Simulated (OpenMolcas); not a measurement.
**Fe³⁺ among point charges: CASSCF and CASPT2 levels and susceptibility**

Aim: the splitting of the states of Fe³⁺ in the field of 6 point charges, its lowest levels with spin-orbit coupling and its magnetic susceptibility.

Method: state-averaged CASSCF and CASPT2, spin-orbit coupling by RASSI with atomic mean-field integrals. Code: OpenMolcas 26.06.

### 1 The system

```
Species                           : Fe³⁺ (iron, Z = 26, 23 electrons)
Basis                             : ANO-RCC-VDZP [5s4p2d1f], 34 functions
Scalar Hamiltonian                : DKH2, point nucleus
Inactive shells                   : 1s 2s 2p 3s 3p
Active space                      : 5 electrons in 5 orbitals (3d)
Some configurations of this space : 3d5
Orbitals                          : optimised for each spin and parity, averaged over all roots
```

Outer shells as boxes (Hund's rule):

3d5
```
3d [↑ ][↑ ][↑ ][↑ ][↑ ]
```

The ion sits among 6 point charges of -2 e arranged as a trigonal antiprism (D3d), 1.93 Å from the ion, with a polar angle of 60.2° against the regular 54.74°.

Each step is its own input file, run in one work folder so that later steps find the files of earlier ones. Labels, J, g values, rates, χT and fits are worked out afterwards by a script from the matrices that RASSI stores. The input lists half of the charges; inversion (Group=XYZ) makes the rest.

### 2 GATEWAY and SEWARD: basis and integrals

Input file a.inp:

```
&GATEWAY
Coord
1

Fe 0.0 0.0 0.0
Basis=ANO-RCC-VDZP
Group=XYZ
NoMove
AngMom=0.0 0.0 0.0
AMFI
XField
3 Angstrom 0
0.000000 1.674941 0.958892 -2.000000
1.450541 -0.837470 0.958892 -2.000000
1.450541 0.837470 -0.958892 -2.000000
&SEWARD
```

Output:

```text
Basis set label: FE.ANO-RCC...5S4P2D1F.

      Electronic valence basis set:
      ------------------
      Associated Effective Charge  26.000000 au
      Associated Actual Charge     26.000000 au
      Nuclear Model: Point charge

      Shell  nPrim  nBasis  Cartesian Spherical Contaminant
         s      21       5        X
         p      15       4        X
         d      10       2                 X
         f       6       1                 X
                  Relativistic Douglas-Kroll-Hess integrals:
                    - DKH order of Hamiltonian: 2
                    - DKH order of Properties : 0
                  Atomic mean-field integrals
```

### 3 CASSCF: sextets of even parity, 1 root

Input file a.inp:

```
&RASSCF
FileOrb=start.orb
Symmetry=1
Spin=6
nActEl=5 0 0
Inactive=3 6
Ras2=5 0
CIRoot=1 1 1
SDav=1
CIMx=300
Iter=120 100
PrWF=0.3
OrbListing=Nothing
MaxOrb=0
>>> COPY $Project.JobIph JOB001
```

start.orb holds the contracted functions of the basis, ordered by shell, or the orbitals of the step before.

Output (excerpt; [...] marks lines left out):

```text
[...]
      Number of active orbitals                  5
[...]
      Spin quantum number                      2.5
[...]
      Active orbitals                            5   0
[...]
      Number of CSFs                             1
      Number of root(s) required                 1
[...]
      Convergence after  9 iterations
[...]
      Natural orbitals and occupation numbers for root  1
      sym 1:   1.000000   1.000000   1.000000   1.000000   1.000000
::    RASSCF root number  1 Total energy:  -1279.35306771
```

### 4 CASSCF: quartets of even parity, 24 roots

Input file a.inp:

```
&RASSCF
FileOrb=start.orb
Symmetry=1
Spin=4
nActEl=5 0 0
Inactive=3 6
Ras2=5 0
CIRoot=24 24 1
SDav=24
CIMx=300
Iter=120 100
PrWF=0.3
OrbListing=Nothing
MaxOrb=0
>>> COPY $Project.JobIph JOB002
```

Output (excerpt; [...] marks lines left out):

```text
[...]
      Number of active orbitals                  5
[...]
      Spin quantum number                      1.5
[...]
      Active orbitals                            5   0
[...]
      Number of CSFs                            24
      Number of root(s) required                24
[...]
      Convergence after  7 iterations
[...]
      Natural orbitals and occupation numbers for root  1
      sym 1:   0.367858   0.848094   1.634352   1.149551   1.000144
      Natural orbitals and occupation numbers for root  2
      sym 1:   0.866083   0.358585   1.008892   1.133917   1.632523
      Natural orbitals and occupation numbers for root  3
      sym 1:   0.613087   0.613087   1.000000   1.386913   1.386913
::    RASSCF root number  1 Total energy:  -1279.19377167
::    RASSCF root number  2 Total energy:  -1279.19377167
::    RASSCF root number  3 Total energy:  -1279.19247450
[...]
::    RASSCF root number 21 Total energy:  -1279.06286372
::    RASSCF root number 22 Total energy:  -1279.06258426
::    RASSCF root number 23 Total energy:  -1279.05864606
::    RASSCF root number 24 Total energy:  -1279.05864604
```

### 5 CASSCF: doublets of even parity, 75 roots

Input file a.inp:

```
&RASSCF
FileOrb=start.orb
Symmetry=1
Spin=2
nActEl=5 0 0
Inactive=3 6
Ras2=5 0
CIRoot=75 75 1
SDav=75
CIMx=300
Iter=120 100
PrWF=0.3
OrbListing=Nothing
MaxOrb=0
>>> COPY $Project.JobIph JOB003
```

Output (excerpt; [...] marks lines left out):

```text
[...]
      Number of active orbitals                  5
[...]
      Spin quantum number                      0.5
[...]
      Active orbitals                            5   0
[...]
      Number of CSFs                            75
      Number of root(s) required                75
[...]
      Convergence after  7 iterations
[...]
      Natural orbitals and occupation numbers for root  1
      sym 1:   1.034188   0.354755   1.626615   1.591499   0.392942
      Natural orbitals and occupation numbers for root  2
      sym 1:   1.584216   0.366356   1.632867   1.036183   0.380378
      Natural orbitals and occupation numbers for root  3
      sym 1:   0.361697   1.015471   1.630572   1.630574   0.361686
::    RASSCF root number  1 Total energy:  -1279.12355042
::    RASSCF root number  2 Total energy:  -1279.12355041
::    RASSCF root number  3 Total energy:  -1279.12351940
[...]
::    RASSCF root number 27 Total energy:  -1279.06448464
::    RASSCF root number 28 Total energy:  -1279.06383653
::    RASSCF root number 29 Total energy:  -1279.06018294
::    RASSCF root number 30 Total energy:  -1279.06018293
```

### 6 RASSI: spin-orbit coupling between the states

Input file a.inp:

```
&RASSI
NrOfJobIphs=3 1 24 75
1
1 2 3 4 5 6 7 8 9 10 11 12 13 14 15 16 17 18 19 20 21 22 23 24
1 2 3 4 5 6 7 8 9 10 11 12 13 14 15 16 17 18 19 20 21 22 23 24 25 26 27
28 29 30 31 32 33 34 35 36 37 38 39 40 41 42 43 44 45 46 47 48 49 50 51
52 53 54 55 56 57 58 59 60 61 62 63 64 65 66 67 68 69 70 71 72 73 74 75
IphNames
JOB001
JOB002
JOB003
EJob
SpinOrbit
DIPRint=1.0
SOCoupling=1000.0
Subsets=2
Property=9
'ANGMOM' 1 'ANGMOM' 2 'ANGMOM' 3 'MLTPL  1' 1 'MLTPL  1' 2 'MLTPL  1' 3
'AMFI' 1 'AMFI' 2 'AMFI' 3
SOProperty=3
'ANGMOM' 1 'ANGMOM' 2 'ANGMOM' 3
```

Output:

```text
SPIN-FREE ENERGIES:
  (Shifted by EMIN (a.u.) =      -1279.3530677145)

 SF State       Relative EMIN(au)   Rel lowest level(eV)    D:o, cm**(-1)      L_eff

     1             0.0000000000        0.0000000000              0.0000         0.0
     2             0.1592960408        4.3346660946          34961.4398         3.6
     3             0.1592960489        4.3346663147          34961.4416         3.6
     4             0.1605932104        4.3699638770          35246.1357         3.6
     5             0.1665272403        4.5314370573          36548.5047         4.0
     6             0.1665272450        4.5314371851          36548.5057         4.0
     7             0.1672536374        4.5512033276          36707.9304         4.0
     8             0.1689190099        4.5965204225          37073.4374         3.9
     9             0.1689190142        4.5965205389          37073.4384         3.9
    10             0.1689837660        4.5982825259          37087.6497         4.0
    11             0.1955640396        5.3215686175          42921.3455         2.1
    12             0.1955640495        5.3215688861          42921.3477         2.1
    13             0.2031047655        5.5267622220          44576.3435         2.1
    14             0.2031047707        5.5267623647          44576.3447         2.1
    15             0.2053057903        5.5866551588          45059.4126         1.9
    16             0.2089350417        5.6854121192          45855.9412         2.0
    17             0.2188013132        5.9538870448          48021.3376         1.9
    18             0.2188013344        5.9538876222          48021.3422         1.9
    26             0.2295172930        6.2454837101          50373.2233         5.6
    27             0.2295173012        6.2454839335          50373.2251         5.6
    28             0.2295483194        6.2463279808          50380.0328         5.6
    29             0.2336468145        6.3578537153          51279.5485         5.7
    30             0.2347730772        6.3885008838          51526.7346         5.8
    31             0.2347730848        6.3885010896          51526.7362         5.8
    32             0.2363292821        6.4308473769          51868.2821         5.8
    33             0.2363292844        6.4308474381          51868.2826         5.8
    34             0.2371124088        6.4521573409          52040.1585         5.8
    35             0.2378462662        6.4721266179          52201.2216         5.9
    36             0.2385976580        6.4925730298          52366.1330         6.0
    37             0.2385976602        6.4925730882          52366.1335         6.0
    38             0.2412604681        6.5650317831          52950.5523         6.0
    39             0.2600452841        7.0761926684          57073.3429         3.3
    40             0.2601801285        7.0798619689          57102.9378         3.4
    41             0.2601801385        7.0798622428          57102.9400         3.4
    42             0.2660517011        7.2396355996          58391.5990         2.8
    43             0.2660517019        7.2396356220          58391.5992         2.8
    44             0.2741514904        7.4600420953          60169.2973         3.5
    45             0.2783550999        7.5744281382          61091.8829         3.3
    46             0.2783551036        7.5744282386          61091.8838         3.3
    47             0.2786123405        7.5814280105          61148.3407         3.7
Eigenvalues of complex Hamiltonian:
   -----------------------------------
  (Shifted by EMIN (a.u.) =      -1279.3530677145)

 SO State       Relative EMIN(au)   Rel lowest level(eV)    D:o, cm**(-1)     J-value

     1            -0.0001326112        0.0000000000              0.0000         2.5
     2            -0.0001326112        0.0000000000              0.0000         2.5
     3            -0.0001319471        0.0000180717              0.1458         2.1
     4            -0.0001319471        0.0000180717              0.1458         2.1
     5            -0.0001306229        0.0000541066              0.4364         1.2
     6            -0.0001306229        0.0000541066              0.4364         1.2
     7             0.1588998357        4.3274933392          34903.5877         3.4
     8             0.1588998357        4.3274933392          34903.5877         3.4
     9             0.1590113362        4.3305274221          34928.0592         3.7
    10             0.1590113362        4.3305274221          34928.0592         3.7
    11             0.1591274778        4.3336877959          34953.5493         3.7
    12             0.1591274778        4.3336877959          34953.5493         3.7
    13             0.1592370758        4.3366701091          34977.6033         3.4
    14             0.1592370758        4.3366701091          34977.6033         3.4
    15             0.1604346624        4.3692581019          35240.4432         2.7
    16             0.1604346624        4.3692581019          35240.4432         2.7
    17             0.1605032544        4.3711245843          35255.4974         2.9
    18             0.1605032544        4.3711245843          35255.4974         2.9
    19             0.1659107433        4.5182698526          36442.3040         3.2
    20             0.1659107433        4.5182698526          36442.3040         3.2
    21             0.1662099006        4.5264103378          36507.9615         3.6
    22             0.1662099006        4.5264103378          36507.9615         3.6
    23             0.1664629842        4.5332970946          36563.5069         3.6
    24             0.1664629842        4.5332970946          36563.5069         3.6
    25             0.1668001471        4.5424717645          36637.5056         3.7
    26             0.1668001471        4.5424717645          36637.5056         3.7
    27             0.1671688898        4.5525057650          36718.4353         4.6
    28             0.1671688898        4.5525057650          36718.4353         4.6
    29             0.1671741072        4.5526477370          36719.5804         4.3
    30             0.1671741072        4.5526477370          36719.5804         4.3
    31             0.1686687627        4.5933193859          37047.6193         2.6
    32             0.1686687627        4.5933193859          37047.6193         2.6
    33             0.1687731665        4.5961603568          37070.5333         2.9
    34             0.1687731665        4.5961603568          37070.5333         2.9
    35             0.1688075322        4.5970954958          37078.0757         3.2
    36             0.1688075322        4.5970954958          37078.0757         3.2
    37             0.1688265336        4.5976125495          37082.2460         3.1
    38             0.1688265336        4.5976125495          37082.2460         3.1
    39             0.1688548446        4.5983829327          37088.4596         3.2
    40             0.1688548446        4.5983829327          37088.4596         3.2
    41             0.1689402861        4.6007079125          37107.2118         2.9
Weights of the five most important spin-orbit-free states for each spin-orbit state.

 SO State  Total energy (au)           Spin-free states, spin, and weights
 -------------------------------------------------------------------------------------------------------
    1        -0.000133       1 2.5  0.9993   15 1.5  0.0003    4 1.5  0.0001   11 1.5  0.0001   12 1.5  0.0001
    2        -0.000133       1 2.5  0.9993   15 1.5  0.0003    4 1.5  0.0001   11 1.5  0.0001   12 1.5  0.0001
    3        -0.000132       1 2.5  0.9993   15 1.5  0.0002   12 1.5  0.0001   11 1.5  0.0001    4 1.5  0.0001
    4        -0.000132       1 2.5  0.9993   15 1.5  0.0002   12 1.5  0.0001   11 1.5  0.0001    4 1.5  0.0001
    5        -0.000131       1 2.5  0.9993   12 1.5  0.0002   11 1.5  0.0002    3 1.5  0.0001    2 1.5  0.0001
    6        -0.000131       1 2.5  0.9993   12 1.5  0.0002   11 1.5  0.0002    3 1.5  0.0001    2 1.5  0.0001
    7         0.158900       2 1.5  0.4934    3 1.5  0.4934    4 1.5  0.0062    9 1.5  0.0011    8 1.5  0.0011
    8         0.158900       2 1.5  0.4934    3 1.5  0.4934    4 1.5  0.0062    9 1.5  0.0011    8 1.5  0.0011
    9         0.159011       2 1.5  0.4876    3 1.5  0.4876    4 1.5  0.0204   10 1.5  0.0005   13 1.5  0.0005
   10         0.159011       2 1.5  0.4876    3 1.5  0.4876    4 1.5  0.0204   10 1.5  0.0005   13 1.5  0.0005
   11         0.159127       3 1.5  0.4785    2 1.5  0.4785    4 1.5  0.0401   10 1.5  0.0004   14 1.5  0.0003
   12         0.159127       3 1.5  0.4785    2 1.5  0.4785    4 1.5  0.0401   10 1.5  0.0004   14 1.5  0.0003
```

Time for these steps: 29 s (1 thread, shared host).

States without spin-orbit coupling:

| state | degeneracy | E (cm-1) | free-ion L (%) |
| --- | --- | --- | --- |
| 6A1 | 1 | 0 | S (100) |
| 4E | 2 | 34961 | G (79) |
| 4A2 | 1 | 35246 | G (80) |
| 4E | 2 | 36549 | G (98) |
| 4A1 | 1 | 36708 | G (98) |
| 4E | 2 | 37073 | G (96) |
| 4A1 | 1 | 37088 | G (99) |
| 4E | 2 | 42921 | P (53) |
| 4E | 2 | 44576 | D (91) |
| 4A2 | 1 | 45059 | P (81) |
| 4A1 | 1 | 45856 | D (96) |
| 4E | 2 | 48021 | D (69) |
| 2E | 2 | 50373 | I (75) |
| 2A1 | 1 | 50380 | I (76) |
| 2A2 | 1 | 51280 | I (86) |
| 2E | 2 | 51527 | I (88) |
| 2E | 2 | 51868 | I (91) |
| 2A2 | 1 | 52040 | I (91) |
| 2A1 | 1 | 52201 | I (94) |
| 2E | 2 | 52366 | I (97) |
| 2A1 | 1 | 52951 | I (99) |
| 2A1 | 1 | 57073 | D (54) |
| 2E | 2 | 57103 | D (51) |
| 2E | 2 | 58392 | D (72) |

With spin-orbit coupling:

```
E (cm-1)  Degeneracy  Label  2S+1                g
     0.0           2   E1/2     6   2.00 6.01 6.01
     0.1           2   E3/2     6   0.00 0.00 6.01
     0.4           2   E1/2     6  0.00 0.00 10.01
   34904           2   E1/2     4   0.18 0.18 4.59
   34928           2   E3/2     4   0.00 0.00 1.46
   34954           2   E1/2     4   1.61 1.61 2.59
   34978           2   E1/2     4   1.38 1.38 5.79
   35240           2   E3/2     4   0.00 0.00 5.57
   35255           2   E1/2     4   1.88 3.52 3.52
   36442           2   E1/2     4   1.49 1.49 2.88
   36508           2   E1/2     4   0.94 2.64 2.64
   36564           2   E3/2     4   0.00 0.00 4.69
   36638           2   E1/2     4   0.01 0.01 8.44
   36718           2   E1/2     4   1.90 5.16 5.16
   36720           2   E3/2     4   0.00 0.00 5.79
   37048           2   E1/2     4  0.01 0.01 10.18
   37071           2   E3/2     4   0.00 0.00 5.96
   37078           2   E1/2     4   0.66 0.66 2.34
   37082           2   E1/2     4   0.23 0.23 1.79
   37088           2   E3/2     4   0.00 0.00 6.30
   37107           2   E1/2     4   2.45 3.01 3.01
   42513           2   E1/2     4   0.72 0.72 3.83
   42662           2   E1/2     4   0.02 0.40 0.40
   42859           2   E3/2     4   0.00 0.00 3.88
```

The table of states holds 24 of 67 computed; the rest, higher up, is left out. Principal g values are given for doublets only; a zero marks a field direction without first-order Zeeman splitting.

Powder χT (cm³ K/mol): 4.38 at 2 K, 4.38 at 5 K, 4.39 at 10 K, 4.39 at 20 K, 4.39 at 50 K, 4.39 at 100 K, 4.39 at 150 K, 4.39 at 200 K, 4.39 at 250 K, 4.39 at 300 K.

(Part 1 of 2 ends here.)

Cost: of two timed runs behind this, the shorter took 7.9 s of wall time and the longer 29 s, on one thread (processor not recorded).
